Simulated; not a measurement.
# BeS+ (doublet): one geometry, many settings at distance S1–Be2 = 3.478 Å

What do other methods and options give for BeS+ (doublet) at this geometry, and how long do they take?

Program: an electronic-structure code, Gaussian basis. Level of theory: the settings change from run to run. These are calculated values, not measurements.

39 further runs of the same task are left out: 22 for a known fault of the program, 12 that didn't finish, 5 set aside as unsound or not needed.

## (1) What is computed

The geometry derives from a PBE0/def2-TZVP stationary point (not a proven minimum). One bond is set to the value named and the two fragments are kept rigid.

2 atoms, charge 1, spin multiplicity 2.

Atoms are counted from 1 here; the program's logs count them from 0.

No contacts short enough for the rule that draws bonds.

## (2) CCSDT(Q)/B on ROHF/cc-pVDZ

Input file in.yaml:

```yaml
crystal:
  periodic: [false, false, false]
  atoms:
    - {symbol: S, position_ang: [0.000000, 0.000000, 0.000000]}
    - {symbol: Be, position_ang: [0.000000, 0.000000, 3.478000]}
basis:
  gaussian: {orbitals: cc-pVDZ, fitting: {mean_field: def2-universal-jkfit}}
total_charge: 1
magnetization: {spin_polarized: false, initial_magnetization: 1}
hamiltonian: {pseudopotentials: {relativity: scalar}}
correlation: {method: ccsdt_q_b, electrons: valence}
output: {forces: true}
```

On the command line:

```bash
$ dft run in.yaml --threads 1 --pin off --events-out ev --progress --plain --max-ram 2393MiB
```

Output, shortened:

```text
Functional definition: HF
  name "HF"
  cite "Fock, Z. Phys. 61, 126 (1930) doi:10.1007/BF01340294"
  parent pbe
[...]
179 factors; integrals over basis functions are off by at most 3.2e-1 eV
[...]
mean field -11229.28867092 eV, -412.6687471710 hartree, gradient 1.4e-6 eV, S^2 0.750000; 13 other end points of the search recorded, 0 dependent functions left out
[...]
determinant -11229.28867092 eV, -412.6687471710 hartree, with singles and doubles -11232.86909736 eV, -412.8003254158 hartree
determinant -11228.90334534 eV, -412.6545867173 hartree, with singles and doubles -11233.78984992 eV, -412.8341624481 hartree
determinant -11228.55342966 eV, -412.6417275530 hartree, with singles and doubles -11232.20169191 eV, -412.7757987178 hartree
determinant -11226.82737838 eV, -412.5782963384 hartree, with singles and doubles -11230.85022604 eV, -412.7261332633 hartree
determinant -11226.40950483 eV, -412.5629397690 hartree, with singles and doubles -11230.58781865 eV, -412.7164899697 hartree
determinant -11229.28867092 eV, -412.6687471710 hartree, with singles and doubles -11232.86777838 eV, -412.8002769444 hartree
determinant -11228.90334534 eV, -412.6545867173 hartree, with singles and doubles -11233.75034997 eV, -412.8327108519 hartree
determinant -11228.90334534 eV, -412.6545867173 hartree, with singles and doubles -11233.99532933 eV, -412.8417136773 hartree
unrestricted determinant -11231.58245207 eV, -412.7530420736 hartree, S^2 1.7614
5 core orbitals not correlated: weight in the atoms' cores, before any rotation towards them, 1.000 or more for the frozen orbitals, at most 0.000 for the correlated occupied ones
reference -11228.90334534 eV, -412.6545867173 hartree; 5, 4 occupied and 22, 23 virtual orbitals, 179 factors
second order -3.58361122 eV of doubles, -0.08319844 eV of singles
cycle   1  -4.00101626 eV  change   -7.9e-1 eV  update   1.4e-1
[...]
cycle  40  -5.26436782 eV  change   -1.3e-7 eV  update   2.4e-7
perturbative correction -0.02503198 eV, -0.0009199082 hartree
WARN: these amplitudes may be one of several solutions (largest doubles amplitude 0.55, level shift 2.44 eV)
WARN: in the space of 8 natural orbitals, full CI finds another state of this spin 0.277 eV below this run's state, or below the method's energy where it doesn't find this run's state
[...]
Total energy: -11234.19274514 eV, -412.8489685747 hartree
Relativity: scalar
Atom 0 at     0.000000     0.000000     0.000000 Å, force    -0.000000    -0.000000     0.548284 eV/Å
Atom 1 at     0.000000     0.000000     3.478000 Å, force     0.000000     0.000000    -0.548284 eV/Å
Dipole moment:    -0.000000    -0.000000     2.459347 e Å
```

It took 65 s on 1 thread of Arm Neoverse V2, shared host; peak memory 0.47 GiB.

From the report: correlation -5.2894 eV; T1 0.104; largest double amplitude 0.55. The report flags that the cluster equations may have other roots.

## (3) BCCD(T) on UHF/x2c-TZVPPall

Input file in.yaml:

```yaml
crystal:
  periodic: [false, false, false]
  atoms:
    - {symbol: S, position_ang: [0.000000, 0.000000, 0.000000]}
    - {symbol: Be, position_ang: [0.000000, 0.000000, 3.478000]}
basis:
  gaussian: {orbitals: x2c-TZVPPall}
total_charge: 1
magnetization: {spin_polarized: true, initial_magnetization: 1}
correlation: {method: bccd_t, electrons: outside_noble_gas}
scf: {omitted_lower_state_checks: [cluster_reference]}
output: {forces: true}
```

Launched as before.

Output, shortened:

```text
Functional definition: HF
  name "HF"
  cite "Fock, Z. Phys. 61, 126 (1930) doi:10.1007/BF01340294"
  parent pbe
[...]
407 factors; integrals over basis functions are off by at most 9.2e-4 eV
[...]
mean field -11235.07490389 eV, -412.8813873106 hartree, gradient 1.8e-6 eV, S^2 1.765491; 16 other end points of the search recorded, 0 dependent functions left out
6 core orbitals not correlated: weight in the atoms' cores, before any rotation towards them, 1.000 or more for the frozen orbitals, at most 0.000 for the correlated occupied ones
reference -11235.07490389 eV, -412.8813873106 hartree; 4, 3 occupied and 51, 52 virtual orbitals, 407 factors
second order -3.22006643 eV of doubles, -0.00000000 eV of singles
cycle   1  -3.70629247 eV  change   -4.9e-1 eV  update   5.1e-2
[...]
cycle  23  -3.87333221 eV  change   -2.0e-8 eV  update   1.4e-7
perturbative correction -0.15154725 eV, -0.0055692589 hartree
[...]
Total energy: -11239.09978336 eV, -413.0292989029 hartree
Relativity: scalar
Atom 0 at     0.000000     0.000000     0.000000 Å, force     0.000000    -0.000000     0.639301 eV/Å
Atom 1 at     0.000000     0.000000     3.478000 Å, force    -0.000000     0.000000    -0.639301 eV/Å
Dipole moment:    -0.000000    -0.000000     2.113624 e Å
Checks for a lower state left out: cluster_reference
```

Wall time 9 s (1 thread of Arm Neoverse V2, shared host); peak memory 0.29 GiB.

From the report: ⟨S²⟩ of the determinant 1.765 (pure doublet: 0.75); correlation -4.0249 eV; largest double amplitude 0.05. The determinant is far from a pure spin state, so its energy mixes those of several spin states (harmless only where they are near-degenerate, as at dissociation).

## (4) NEVPT2(5,4)/cc-pVDZ

Input file in.yaml:

```yaml
crystal:
  periodic: [false, false, false]
  atoms:
    - {symbol: S, position_ang: [0.000000, 0.000000, 0.000000]}
    - {symbol: Be, position_ang: [0.000000, 0.000000, 3.478000]}
basis:
  gaussian: {orbitals: cc-pVDZ}
total_charge: 1
magnetization: {spin_polarized: false, initial_magnetization: 1}
correlation: {method: sc_nevpt2, electrons: outside_noble_gas, active_space: {window: {electrons: 5, orbitals: 4}}}
```

Launched as before.

Output, shortened:

```text
Functional definition: HF
  name "HF"
  cite "Fock, Z. Phys. 61, 126 (1930) doi:10.1007/BF01340294"
  parent pbe
[...]
322 factors; integrals over basis functions are off by at most 4.9e-4 eV
[...]
mean field -11203.08105788 eV, -411.7056351562 hartree, gradient 5.6e-6 eV, S^2 0.750000; 10 other end points of the search recorded, 0 dependent functions left out
reference -11203.08105788 eV, -411.7056351562 hartree; 10, 9 occupied and 22, 23 virtual orbitals, 322 factors
state -11205.22435351 eV, -411.7843998175 hartree
state -11205.22435351 eV, -411.7843998175 hartree; corrected -11207.65109296 eV, -411.8735808474 hartree
WARN: 1 active orbitals are nearly empty or full. The corrections depend on them more than the energy does, and are more stable in an active space without them
Total energy: -11207.65109296 eV, -411.8735808474 hartree
```

It took 0.93 s on 1 thread of Arm Neoverse V2, shared host.

From the report: 6 determinants; active occupations 2.00, 1.00, 1.00, 1.00. The report marks this result as in doubt.

## (5) CCSDT(Q)/B on UHF/cc-pVDZ

Input file in.yaml:

```yaml
crystal:
  periodic: [false, false, false]
  atoms:
    - {symbol: S, position_ang: [0.000000, 0.000000, 0.000000]}
    - {symbol: Be, position_ang: [0.000000, 0.000000, 3.478000]}
basis:
  gaussian: {orbitals: cc-pVDZ, point_charges: [{charge: -0.50, position_ang: [4.108, -0.824, -0.804]}]}
total_charge: 1
magnetization: {spin_polarized: true, initial_magnetization: 1}
correlation: {method: ccsdt_q_b, electrons: outside_noble_gas}
output: {forces: true}
```

Launched as before.

Output, shortened:

```text
Functional definition: HF
  name "HF"
  cite "Fock, Z. Phys. 61, 126 (1930) doi:10.1007/BF01340294"
  parent pbe
[...]
568 factors; integrals over basis functions are off by at most 1.6e-7 eV
[...]
mean field -11206.67786028 eV, -411.8378152061 hartree, gradient 2.7e-6 eV, S^2 1.762166; 25 other end points of the search recorded, 0 dependent functions left out
determinant -11206.67786028 eV, -411.8378152061 hartree, with singles and doubles -11209.60384262 eV, -411.9453430741 hartree
determinant -11206.22685156 eV, -411.8212409413 hartree, with singles and doubles -11209.11747244 eV, -411.9274692993 hartree
determinant -11206.15765569 eV, -411.8186980401 hartree, with singles and doubles -11209.14475279 eV, -411.9284718337 hartree
determinant -11206.15751265 eV, -411.8186927835 hartree, with singles and doubles -11209.14464599 eV, -411.9284679090 hartree
[...]
determinant -11206.15751265 eV, -411.8186927835 hartree, with singles and doubles -11209.19532952 eV, -411.9303304943 hartree
6 core orbitals not correlated: weight in the atoms' cores, before any rotation towards them, 1.000 or more for the frozen orbitals, at most 0.000 for the correlated occupied ones
reference -11206.67786028 eV, -411.8378152061 hartree; 4, 3 occupied and 22, 23 virtual orbitals, 568 factors
second order -2.36686274 eV of doubles, -0.00000000 eV of singles
cycle   1  -2.76761757 eV  change   -4.0e-1 eV  update   5.5e-2
[...]
cycle  37  -2.92499599 eV  change    6.1e-8 eV  update   7.4e-8
perturbative correction -0.03276249 eV, -0.0012039992 hartree
WARN: these amplitudes may be one of several solutions (largest doubles amplitude 0.52, level shift 0.00 eV)
[...]
Total energy: -11209.63561875 eV, -411.9465108253 hartree
Atom 0 at     0.000000     0.000000     0.000000 Å, force     0.096634    -0.019383     0.714860 eV/Å
Atom 1 at     0.000000     0.000000     3.478000 Å, force     0.110234    -0.022111    -0.848676 eV/Å
Dipole moment:     0.066650    -0.013369     2.000867 e Å
```

Wall time 73 s (1 thread of Arm Neoverse V2, shared host); peak memory 0.34 GiB.

From the report: ⟨S²⟩ of the determinant 1.762 (pure doublet: 0.75); correlation -2.9578 eV; T1 0.019; largest double amplitude 0.52. The determinant is far from a pure spin state, so its energy mixes those of several spin states (harmless only where they are near-degenerate, as at dissociation). The report flags that the cluster equations may have other roots.

## (6) All runs side by side

Where basis and cores are those of an earlier FCI/cc-pVDZ run (-11208.3014 eV), and the state is the same kind, the miss against it is given. † marks a result that the program doubts.

| level | correlated | functions | energy (eV) | from FCI (meV) | time |
| --- | --- | --- | --- | --- | --- |
| CCSDT(Q)/B on ROHF/cc-pVDZ (relativity set) † | valence | 32 | -11234.1927 |  | 65 s |
| BCCD(T) on UHF/x2c-TZVPPall | outside noble gas | 61 | -11239.0998 |  | 9 s |
| NEVPT2(5,4)/cc-pVDZ † | outside noble gas | 32 | -11207.6511 | 650.3 | 0.93 s |
| CCSDT(Q)/B on UHF/cc-pVDZ (beside a point charge) † | outside noble gas | 32 | -11209.6356 |  | 73 s |

## (7) What came out

| quantity | value |
| --- | --- |
| runs | 4 |
| quickest | NEVPT2(5,4)/cc-pVDZ †, 0.93 s |
| slowest | CCSDT(Q)/B on UHF/cc-pVDZ (beside a point charge) †, 73 s |

What this shows: Total energies in different bases, with other cores or another treatment of relativity can't be set against each other. CCSDT(Q)/B on UHF/cc-pVDZ (beside a point charge) † took 79 times as long as NEVPT2(5,4)/cc-pVDZ †; the jobs differ in more than the method.
